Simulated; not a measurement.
# HfO2: field gradients as cell or settings change

Aim: follow the field gradients at the nuclei of HfO2 through further changes. The cell is a structure deposited in the COD. Planned: ions relaxed at fixed cell; a check of preconditioner with grid with lower_state_search; functional r2SCAN at the relaxed positions; a check of xc.

Program: an electronic-structure code. Level of theory: DFT, PBE, plane-wave PAW, default files, scalar-relativistic, frozen cores, as far as a step names no other. These are calculated values, not measurements.

## 1. The starting structure

Symmetry: Pbca, No. 61, orthorhombic system. Conventional cell: a = 5.060 Å, b = 10.017 Å, c = 5.228 Å, α = 90.00°, β = 90.00°, γ = 90.00°. Hf (site symmetry 1) has 7 O at 2.06 to 2.21 Å as nearest neighbours. Around O (site symmetry 1) lie 3 Hf at 2.06 to 2.18 Å. O (site symmetry 1) is surrounded by 4 Hf at 2.12 to 2.21 Å.

Structure file:

```xyz
24
Lattice="5.0598 0.0000 0.0000 0.0000 10.0172 0.0000 0.0000 0.0000 5.2276" Properties=species:S:1:pos:R:3 pbc="T T T"
Hf    3.7776    8.8562    5.0478
Hf    1.2477    6.1696    0.1798
Hf    1.2822    3.8476    2.7936
Hf    3.8121    1.1610    2.4340
Hf    1.2822    1.1610    0.1798
Hf    3.8121    3.8476    5.0478
Hf    3.7776    6.1696    2.4340
Hf    1.2477    8.8562    2.7936
O     4.3615    7.9737    3.2411
O     1.8316    7.0521    1.9865
O     0.6983    2.9651    4.6003
O     3.2282    2.0435    0.6273
O     0.6983    2.0435    1.9865
O     3.2282    2.9651    3.2411
O     4.3615    7.0521    0.6273
O     1.8316    7.9737    4.6003
O     2.5805    9.7868    1.3069
O     0.0506    5.2390    3.9207
O     2.4793    4.7782    1.3069
O     5.0092    0.2304    3.9207
O     2.4793    0.2304    3.9207
O     5.0092    4.7782    1.3069
O     2.5805    5.2390    3.9207
O     0.0506    9.7868    1.3069
```

The earlier run gave: gap on the mesh 4.36 eV, largest force 1.325 eV/Å, pressure 5.2 GPa.

The printed gradients, by site:

| site | atoms | first shell | V_zz (10²¹ V/m²) | η | C_Q (MHz) |
| --- | --- | --- | --- | --- | --- |
| Hf | 1, 2, 3, 4, … | 7 O at 2.06–2.21 Å | 13.99 | 0.47 | 1139 (¹⁷⁷Hf) |
| O9 | 9, 10, 11, 12, … | 3 Hf at 2.06–2.18 Å; also 2 Hf at 3.27–3.35 Å | -3.01 | 0.79 | 1.86 (¹⁷O) |
| O17 | 17, 18, 19, 20, … | 4 Hf at 2.12–2.21 Å | -1.69 | 0.74 | 1.04 (¹⁷O) |

Conventions: |V_zz| ≥ |V_yy| ≥ |V_xx|, η = (V_xx − V_yy)/V_zz, C_Q = eQV_zz/h. Quadrupole moments are those of Pyykkö's year-2017 table.

## 2. Ions relaxed at fixed cell

input.yaml

```yaml
crystal:
  lattice:
    - [5.0598, 0.0, 0.0]
    - [0.0, 10.0172, 0.0]
    - [0.0, 0.0, 5.2276]
  atoms:
    - { symbol: Hf, position: [0.7466, 0.8841, 0.9656] }
    - { symbol: Hf, position: [0.2466, 0.6159, 0.0344] }
    - { symbol: Hf, position: [0.2534, 0.3841, 0.5344] }
    - { symbol: Hf, position: [0.7534, 0.1159, 0.4656] }
    - { symbol: Hf, position: [0.2534, 0.1159, 0.0344] }
    - { symbol: Hf, position: [0.7534, 0.3841, 0.9656] }
    - { symbol: Hf, position: [0.7466, 0.6159, 0.4656] }
    - { symbol: Hf, position: [0.2466, 0.8841, 0.5344] }
    - { symbol: O, position: [0.862, 0.796, 0.62] }
    - { symbol: O, position: [0.362, 0.704, 0.38] }
    - { symbol: O, position: [0.138, 0.296, 0.88] }
    - { symbol: O, position: [0.638, 0.204, 0.12] }
    - { symbol: O, position: [0.138, 0.204, 0.38] }
    - { symbol: O, position: [0.638, 0.296, 0.62] }
    - { symbol: O, position: [0.862, 0.704, 0.12] }
    - { symbol: O, position: [0.362, 0.796, 0.88] }
    - { symbol: O, position: [0.51, 0.977, 0.25] }
    - { symbol: O, position: [0.01, 0.523, 0.75] }
    - { symbol: O, position: [0.49, 0.477, 0.25] }
    - { symbol: O, position: [0.99, 0.023, 0.75] }
    - { symbol: O, position: [0.49, 0.023, 0.75] }
    - { symbol: O, position: [0.99, 0.477, 0.25] }
    - { symbol: O, position: [0.51, 0.523, 0.75] }
    - { symbol: O, position: [0.01, 0.977, 0.25] }
kpoints:
  mp_grid: { grid: [5, 3, 5] }
scf:
  occupations: { method: fermi_dirac, width: 0.02 }
hamiltonian:
  xc: pbe
  pseudopotentials: { kind: paw, frozen_core: stored }
output:
  forces: true
  stress: true
  populations: true
  efg: { quadrupole_moments_barn: { Hf: 3.365, O: -0.02558 } }
relax:
  f_tol: 0.02
  max_steps: 60
```

The run is started by

```
dft run input.yaml --threads 4 --pin off --max-ram 8192MiB --backend cpu --events-out ev --progress --plain --runs-dir out
```

The program printed:

```text
Warning: output.stress: scf.convergence.dr2_threshold = 1e-7 eV (the SCF's general default) is looser than the 2.4e-9 eV advised for a printed stress (1e-10 eV for each atom of the cell: 24). What an SCF threshold leaves in a stress goes as its square root, and in the free energy as the threshold itself, and one threshold admits the most on a small cell: of the crystals measured, under no hybrid functional and no lock of the moments, on runs that ended without the residual-converged pass, on stresses that held no estimate of that error, the worst erred by over 100 MPa in a component at 1e-7 eV an atom and by under 5 at 1e-10. Every solve of this run answers to scf.convergence.dr2_threshold, and the tensor of one is reported: a single SCF on the reported geometry and on this run's grids (its basis.xc_grid and basis.ecutrho_ratio typed), with scf.convergence.dr2_threshold at 2.4e-9 eV or tighter, prints it and tightens no other solve. Else set scf.convergence.dr2_threshold to 2.4e-9 eV or tighter. The threshold is an SCF's pass mark: one that does not reach it within its budget of iterations ends unconverged, or closes short of it on a stop that the run arms, and scf.convergence.dr2_threshold's page says what that costs each kind of run
Warning: RAYON_NUM_THREADS=4 ignored (pool sized by the plan → 4); use --threads N
Hf: output.efg is read without spin–orbit coupling, which moves field gradients at and beside such atoms by some per cent and up to a factor of two; PAW files take it under magnetization.noncollinear and magnetization.spin_orbit
Engine: dft, x86_64-unknown-linux-gnu
Pseudopotentials: kind: paw
Pseudopotential: Hf, paw, valence charge 26, recommended cutoff 420 eV (normal), Hf.paw
Pseudopotential: O, paw, valence charge 6, recommended cutoff 420 eV (normal), O.paw
Functional definition: PBE
  parameter kappa = 0.804
  parameter beta = 0.06672455060314922
  exchange = pbe_x(kappa = kappa, mu = beta*pi^2/3)
  correlation = pbe_c(beta = beta)
Crystal: 24 atoms, lattice volume = 264.961 Å³
Basis set: ecut = 420 eV, 5213 PW (Γ), exchange–correlation on 72×144×72 points (8 copies of the dense FFT grid, shifted against one another)
Bands: 183, of which v1, the nominal top of the filled ones, is band 152 counted from 1 (151 counted from 0)
Symmetry: 8 space group operations
Space group: Pbca (ITA 61), of the structure as read, at distance tolerance 6.4e-5 Å
k-points: 18 of 75
Non-local potential: Hf, projectors of the file, l = 0: 3, l = 1: 2, l = 2: 2, l = 3: 3
Non-local potential: O, projectors of the file, l = 0: 2, l = 1: 2, l = 2: 1
PAW form: soft (Blöchl's): semilocal exchange-correlation on the pseudo side does not see the compensation charge
PAW one-centre angular grid: Hf, 590 points (default); XC on 64 Gauss nodes
PAW one-centre angular grid: O, 110 points (default); XC on 64 Gauss nodes
Initial density: superposition of atomic densities (neutral atoms: chi_scale 0, normalization atom), corrected by the library's trained network
Initial wavefunctions: pseudopotential atomic-orbital guess
Functional: x = pbe(κ = 0.804, μ = 0.2195149727645171), c = pbe(β = 0.06672455060314922)
SCF iter   1: F=—  HF=-134892.264386 eV  |F-HF|=—  |Δ(HF+E_count)|=         —  Δρ=3.18e-3  dr2=1.72e-2  ethr=1.77e-3  ⟨swp⟩=5.6  Hψ=9967  notcnv=0  defer=221
preconditioner: auto → Resta (q_TF=auto, 2.792 Å⁻¹)  ε∞=5.6  [insulator: Δε(μ)=4.363 eV  Ē_g=18.114 eV  σ=0.020 eV  W_gap=1.00  n_scr=104 (ndim 8)  ℏωp=38.7 eV  f_vac=0.024  D(μ)=0.00/eV (n_scr^D=0)  ε∞_Penn≈5.6]
SCF iter   2: F=—  HF=-134892.266007 eV  |F-HF|=—  |Δ(HF+E_count)|=   1.62e-3  Δρ=1.59e-3  dr2=2.81e-3  ethr=5.67e-6  ⟨swp⟩=2.0  Hψ=6116  notcnv=0  defer=431
SCF iter   3: F=—  HF=-134892.267723 eV  |F-HF|=—  |Δ(HF+E_count)|=   1.72e-3  Δρ=6.90e-4  dr2=8.29e-4  ethr=9.26e-7  ⟨swp⟩=2.1  Hψ=4240  notcnv=0  defer=431
SCF iter   4: F=—  HF=-134892.268153 eV  |F-HF|=—  |Δ(HF+E_count)|=   4.30e-4  Δρ=1.41e-4  dr2=5.84e-5  ethr=2.73e-7  ⟨swp⟩=2.0  Hψ=5389  notcnv=0  defer=431
SCF iter   5: F=—  HF=-134892.268161 eV  |F-HF|=—  |Δ(HF+E_count)|=   8.31e-6  Δρ=8.69e-5  dr2=1.64e-5  ethr=1.92e-8  ⟨swp⟩=2.1  Hψ=5536  notcnv=0  defer=431
SCF iter   6: F=-134892.268157 eV  HF=-134892.268157 eV  |F-HF|=6.39e-7  |Δ(HF+E_count)|=   4.45e-6  Δρ=2.67e-5  dr2=1.48e-6  ethr=3.29e-9  ⟨swp⟩=5.1  Hψ=12377  notcnv=0
SCF 1 converged in 6 iterations: F = -134892.268157 eV  dr2 = 1.48e-6
relax step   1: F+E_penalty+E_count = -134892.26815749 eV  Δ(F+E_penalty+E_count) = +0.000e0 eV  max|allowed force component| = 1.229e0 eV/Å  Δτ_max = 0.0000 Å  (6 SCF iters, dr2 threshold 1.00e-5 eV, accepted)
[... 11 lines left out ...]
relax step   2: F+E_penalty+E_count = -134892.45493081 eV  Δ(F+E_penalty+E_count) = -1.868e-1 eV  max|allowed force component| = 5.840e-1 eV/Å  Δτ_max = 0.1109 Å  (6 SCF iters, dr2 threshold 9.45e-5 eV, accepted)
[... 9 lines left out ...]
relax step   3: F+E_penalty+E_count = -134892.73386945 eV  Δ(F+E_penalty+E_count) = -2.789e-1 eV  max|allowed force component| = 3.861e-1 eV/Å  Δτ_max = 0.1195 Å  (7 SCF iters, dr2 threshold 2.13e-5 eV, accepted)
[... 7 lines left out ...]
relax step   4: F+E_penalty+E_count = -134892.76678459 eV  Δ(F+E_penalty+E_count) = -3.292e-2 eV  max|allowed force component| = 1.387e-1 eV/Å  Δτ_max = 0.0437 Å  (5 SCF iters, dr2 threshold 3.36e-5 eV, accepted)
[... 7 lines left out ...]
relax step   5: F+E_penalty+E_count = -134892.76942958 eV  Δ(F+E_penalty+E_count) = -2.645e-3 eV  max|allowed force component| = 7.888e-3 eV/Å  Δτ_max = 0.0062 Å  (5 SCF iters, dr2 threshold 2.48e-6 eV, accepted)
[... 7 lines left out ...]
relax step   6: F+E_penalty+E_count = -134892.76943036 eV  Δ(F+E_penalty+E_count) = -7.892e-7 eV  max|allowed force component| = 7.491e-3 eV/Å  Δτ_max = 0.0000 Å  (4 SCF iters, accepted)
NSCF: frozen V_eff on 18 k-points
the band table was solved once a step of the walk had ended and its energy, with any forces and stress, was formed, with the checks that follow a solve (13045 applications of the Hamiltonian). They found nothing against the state; the energy, forces and stress were not computed again (output.eigenvalues in the input reference)
SCF converged after 4 iterations
Free energy (F): -134892.769430 eV
Harris-Foulkes:  -134892.769430 eV  (|F-HF|=1.00e-8)
Internal energy: -134892.769430 eV  (E = F + TS)
E sigma→0 (E₀):  -134892.769430 eV
Fermi energy:    17.126129 eV
--- Per-component energies (eV) ---
  E_band       = 299.395037
  E_kinetic    = 6184.035285
  E_local      = -46792.096427  (includes V_loc(G=0)·N_el)
  E_nonlocal   = -9174.848082
  E_hartree    = 21449.017271
  E_xc         = -3584.831914
  E_vxc        = -3641.919337  (∫ρ·V_xc dr)
  E_paw        = -57948.732699  (= ΣΔE_a)
  E_vpaw       = 10826.144463  (= ΣTr[D̂ρ^β])
  E_aug_tail   = 0.039415  (compensation charges beyond the density's cutoff)
  E_ewald      = -45025.352279
  E_smearing   = -0.000000  (= −TS)
  E_closure    = 0.000000  (closes the sum)
  Σ components = -134892.769430   (vs F -134892.769430, Δ=0.00e0)
--- Forces (eV/Å), atoms counted from 1 ---
  atom   1  Hf     0.00409961     0.00749082    -0.00040932
  atom   2  Hf     0.00409961    -0.00749082     0.00040932
  atom   3  Hf    -0.00409961     0.00749082     0.00040932
  atom   4  Hf    -0.00409961    -0.00749082    -0.00040932
  atom   5  Hf    -0.00409961    -0.00749082     0.00040932
  atom   6  Hf    -0.00409961     0.00749082    -0.00040932
  atom   7  Hf     0.00409961    -0.00749082    -0.00040932
  atom   8  Hf     0.00409961     0.00749082     0.00040932
  atom   9  O     -0.00334925    -0.00564820    -0.00034328
  atom  10  O     -0.00334925     0.00564820     0.00034328
  atom  11  O      0.00334925    -0.00564820     0.00034328
  atom  12  O      0.00334925     0.00564820    -0.00034328
  atom  13  O      0.00334925     0.00564820     0.00034328
  atom  14  O      0.00334925    -0.00564820    -0.00034328
  atom  15  O     -0.00334925     0.00564820    -0.00034328
  atom  16  O     -0.00334925    -0.00564820     0.00034328
  atom  17  O     -0.00123081     0.00086651    -0.00202906
  atom  18  O     -0.00123081    -0.00086651     0.00202906
  atom  19  O      0.00123081     0.00086651     0.00202906
  atom  20  O      0.00123081    -0.00086651    -0.00202906
  atom  21  O      0.00123081    -0.00086651     0.00202906
  atom  22  O      0.00123081     0.00086651    -0.00202906
  atom  23  O     -0.00123081    -0.00086651    -0.00202906
  atom  24  O     -0.00123081     0.00086651     0.00202906
  max |Σ_I F_I| component: 1.73e-18 eV/Å
--- Stress (GPa, compression-positive) ---
        5.603106       0.000000       0.000000
        0.000000       5.363498       0.000000
        0.000000       0.000000       5.971570
  P = ⅓ Tr σ = 5.6461 GPa (56.461 kbar)
--- PAW observables at the nuclei: V_zz in 10²¹ V/m², potentials from the cell's mean, atoms counted from 1 ---
  atom   1  Hf V_zz =   +10.879321   η = 0.2309   by run symmetry: allowed   C_q = +885.1996 MHz
            electrostatic potential = -14180.386050 V   contact ρ = none
  atom   2  Hf V_zz =   +10.879321   η = 0.2309   by run symmetry: allowed   C_q = +885.1996 MHz
            electrostatic potential = -14180.386050 V   contact ρ = none
  atom   3  Hf V_zz =   +10.879321   η = 0.2309   by run symmetry: allowed   C_q = +885.1996 MHz
            electrostatic potential = -14180.386050 V   contact ρ = none
  atom   4  Hf V_zz =   +10.879321   η = 0.2309   by run symmetry: allowed   C_q = +885.1996 MHz
            electrostatic potential = -14180.386050 V   contact ρ = none
  atom   5  Hf V_zz =   +10.879321   η = 0.2309   by run symmetry: allowed   C_q = +885.1996 MHz
            electrostatic potential = -14180.386050 V   contact ρ = none
  atom   6  Hf V_zz =   +10.879321   η = 0.2309   by run symmetry: allowed   C_q = +885.1996 MHz
            electrostatic potential = -14180.386050 V   contact ρ = none
  atom   7  Hf V_zz =   +10.879321   η = 0.2309   by run symmetry: allowed   C_q = +885.1996 MHz
            electrostatic potential = -14180.386050 V   contact ρ = none
  atom   8  Hf V_zz =   +10.879321   η = 0.2309   by run symmetry: allowed   C_q = +885.1996 MHz
            electrostatic potential = -14180.386050 V   contact ρ = none
  atom   9  O  V_zz =    -2.936759   η = 0.4753   by run symmetry: allowed   C_q = +1.8164 MHz
            electrostatic potential = -631.417808 V   contact ρ = none
  atom  10  O  V_zz =    -2.936759   η = 0.4753   by run symmetry: allowed   C_q = +1.8164 MHz
            electrostatic potential = -631.417808 V   contact ρ = none
  atom  11  O  V_zz =    -2.936759   η = 0.4753   by run symmetry: allowed   C_q = +1.8164 MHz
            electrostatic potential = -631.417808 V   contact ρ = none
  atom  12  O  V_zz =    -2.936759   η = 0.4753   by run symmetry: allowed   C_q = +1.8164 MHz
            electrostatic potential = -631.417808 V   contact ρ = none
  atom  13  O  V_zz =    -2.936759   η = 0.4753   by run symmetry: allowed   C_q = +1.8164 MHz
            electrostatic potential = -631.417808 V   contact ρ = none
  atom  14  O  V_zz =    -2.936759   η = 0.4753   by run symmetry: allowed   C_q = +1.8164 MHz
            electrostatic potential = -631.417808 V   contact ρ = none
  atom  15  O  V_zz =    -2.936759   η = 0.4753   by run symmetry: allowed   C_q = +1.8164 MHz
            electrostatic potential = -631.417808 V   contact ρ = none
  atom  16  O  V_zz =    -2.936759   η = 0.4753   by run symmetry: allowed   C_q = +1.8164 MHz
            electrostatic potential = -631.417808 V   contact ρ = none
  atom  17  O  V_zz =    -1.527091   η = 0.6919   by run symmetry: allowed   C_q = +0.9445 MHz
            electrostatic potential = -631.031678 V   contact ρ = none
  atom  18  O  V_zz =    -1.527091   η = 0.6919   by run symmetry: allowed   C_q = +0.9445 MHz
            electrostatic potential = -631.031678 V   contact ρ = none
  atom  19  O  V_zz =    -1.527091   η = 0.6919   by run symmetry: allowed   C_q = +0.9445 MHz
            electrostatic potential = -631.031678 V   contact ρ = none
  atom  20  O  V_zz =    -1.527091   η = 0.6919   by run symmetry: allowed   C_q = +0.9445 MHz
            electrostatic potential = -631.031678 V   contact ρ = none
  atom  21  O  V_zz =    -1.527091   η = 0.6919   by run symmetry: allowed   C_q = +0.9445 MHz
            electrostatic potential = -631.031678 V   contact ρ = none
  atom  22  O  V_zz =    -1.527091   η = 0.6919   by run symmetry: allowed   C_q = +0.9445 MHz
            electrostatic potential = -631.031678 V   contact ρ = none
  atom  23  O  V_zz =    -1.527091   η = 0.6919   by run symmetry: allowed   C_q = +0.9445 MHz
            electrostatic potential = -631.031678 V   contact ρ = none
  atom  24  O  V_zz =    -1.527091   η = 0.6919   by run symmetry: allowed   C_q = +0.9445 MHz
            electrostatic potential = -631.031678 V   contact ρ = none
--- Band table (eV; the first three rows and the last of 18) ---
[... 4 lines left out ...]
--- Relaxed structure (6 steps of the walk, 6 accepted, 0 SCFs on fresh bases) ---
  F+E_penalty+E_count = -134892.76943036 eV   max|allowed force component| = 7.491e-3 eV/Å
  atoms:
    - { symbol: Hf, position: [0.7451453815087884, 0.8845374889109665, 0.96486392920086] }
    - { symbol: Hf, position: [0.2451453815087885, 0.6154625110890334, 0.03513607079914011] }
    - { symbol: Hf, position: [0.25485461849121155, 0.3845374889109666, 0.53513607079914] }
    - { symbol: Hf, position: [0.7548546184912116, 0.11546251108903334, 0.46486392920086] }
    - { symbol: Hf, position: [0.25485461849121155, 0.11546251108903334, 0.03513607079914011] }
    - { symbol: Hf, position: [0.7548546184912116, 0.3845374889109666, 0.96486392920086] }
    - { symbol: Hf, position: [0.7451453815087884, 0.6154625110890334, 0.46486392920086] }
    - { symbol: Hf, position: [0.2451453815087885, 0.8845374889109665, 0.53513607079914] }
    - { symbol: O, position: [0.8705074914466557, 0.7907433625502202, 0.6240165300011746] }
    - { symbol: O, position: [0.37050749144665573, 0.7092566374497798, 0.37598346999882537] }
    - { symbol: O, position: [0.12949250855334427, 0.2907433625502201, 0.8759834699988256] }
    - { symbol: O, position: [0.6294925085533442, 0.20925663744977988, 0.12401653000117464] }
    - { symbol: O, position: [0.12949250855334427, 0.20925663744977988, 0.37598346999882537] }
    - { symbol: O, position: [0.6294925085533442, 0.2907433625502201, 0.6240165300011746] }
    - { symbol: O, position: [0.8705074914466557, 0.7092566374497798, 0.12401653000117464] }
    - { symbol: O, position: [0.37050749144665573, 0.7907433625502202, 0.8759834699988256] }
    - { symbol: O, position: [0.502877163769915, 0.9764425995734978, 0.2617206517387355] }
    - { symbol: O, position: [0.0028771637699150313, 0.5235574004265025, 0.7382793482612645] }
    - { symbol: O, position: [0.49712283623008496, 0.47644259957349755, 0.2382793482612645] }
    - { symbol: O, position: [0.9971228362300849, 0.02355740042650238, 0.7617206517387356] }
    - { symbol: O, position: [0.49712283623008496, 0.02355740042650238, 0.7382793482612645] }
    - { symbol: O, position: [0.9971228362300849, 0.47644259957349755, 0.2617206517387355] }
    - { symbol: O, position: [0.502877163769915, 0.5235574004265025, 0.7617206517387356] }
    - { symbol: O, position: [0.0028771637699150313, 0.9764425995734978, 0.2382793482612645] }
--- Löwdin populations: 24 sites ---
  site symbol       q [e]
     0     Hf     24.5729
     1     Hf     24.5729
     2     Hf     24.5729
     3     Hf     24.5729
     4     Hf     24.5729
     5     Hf     24.5729
     6     Hf     24.5729
     7     Hf     24.5729
     8      O      6.6699
     9      O      6.6699
    10      O      6.6699
    11      O      6.6699
    12      O      6.6699
    13      O      6.6699
    14      O      6.6699
    15      O      6.6699
    16      O      6.6635
    17      O      6.6635
    18      O      6.6635
    19      O      6.6635
    20      O      6.6635
    21      O      6.6635
    22      O      6.6635
    23      O      6.6635
  spilling = 0.002466 (of n_electrons = 304.000000)
```

It took 27 s on 4 threads of AMD EPYC 9R45 (Zen 5), shared host; peak memory 1.7 GiB.

Relaxation path:

```csv
step,energy change (eV),largest force component (eV/Å)
1,0.0000,1.229
2,-0.1868,0.584
3,-0.4657,0.386
4,-0.4986,0.139
5,-0.5013,0.008
6,-0.5013,0.007
```

Atom 23 and its like (O) moved farthest, 0.071 Å; the mean move was 0.051 Å.

The run ends with gap on the mesh 4.33 eV, largest force 0.009 eV/Å, pressure 5.6 GPa.

What changed since step 1 (V_zz in 10²¹ V/m²):

```csv
site,atoms,"V_zz, step 1","V_zz, step 2","η, step 1","η, step 2"
Hf,"1, 2, 3, …",13.99,10.88,0.47,0.23
O9,"9, 10, 11, …",-3.01,-2.94,0.79,0.48
O17,"17, 18, 19, …",-1.69,-1.53,0.74,0.69
```

The printed gradients, by site:

| site | atoms | first shell | V_zz (10²¹ V/m²) | η | C_Q (MHz) |
| --- | --- | --- | --- | --- | --- |
| Hf | 1, 2, 3, 4, … | 7 O at 2.04–2.22 Å | 10.88 | 0.23 | 885 (¹⁷⁷Hf) |
| O9 | 9, 10, 11, 12, … | 3 Hf at 2.04–2.17 Å; also 1 Hf at 3.33 Å | -2.94 | 0.48 | 1.82 (¹⁷O) |
| O17 | 17, 18, 19, 20, … | 4 Hf at 2.14–2.22 Å | -1.53 | 0.69 | 0.945 (¹⁷O) |

Direction of the V_zz axis (Cartesian unit vector):

```csv
site,atom,x,y,z
Hf,1,0.94,0.04,-0.34
O9,9,-0.29,0.69,-0.66
O17,17,0.94,0.17,0.28
```

The sizes of the gradients above 0.15 moved by 9 % in the median, 22 % at the site that moves most (small gradients counted from 0.15; Hf, 13.99 to 10.88). With rigid cores the core electrons don't respond to the crystal's field.

(Continued in part 2 of 4.)
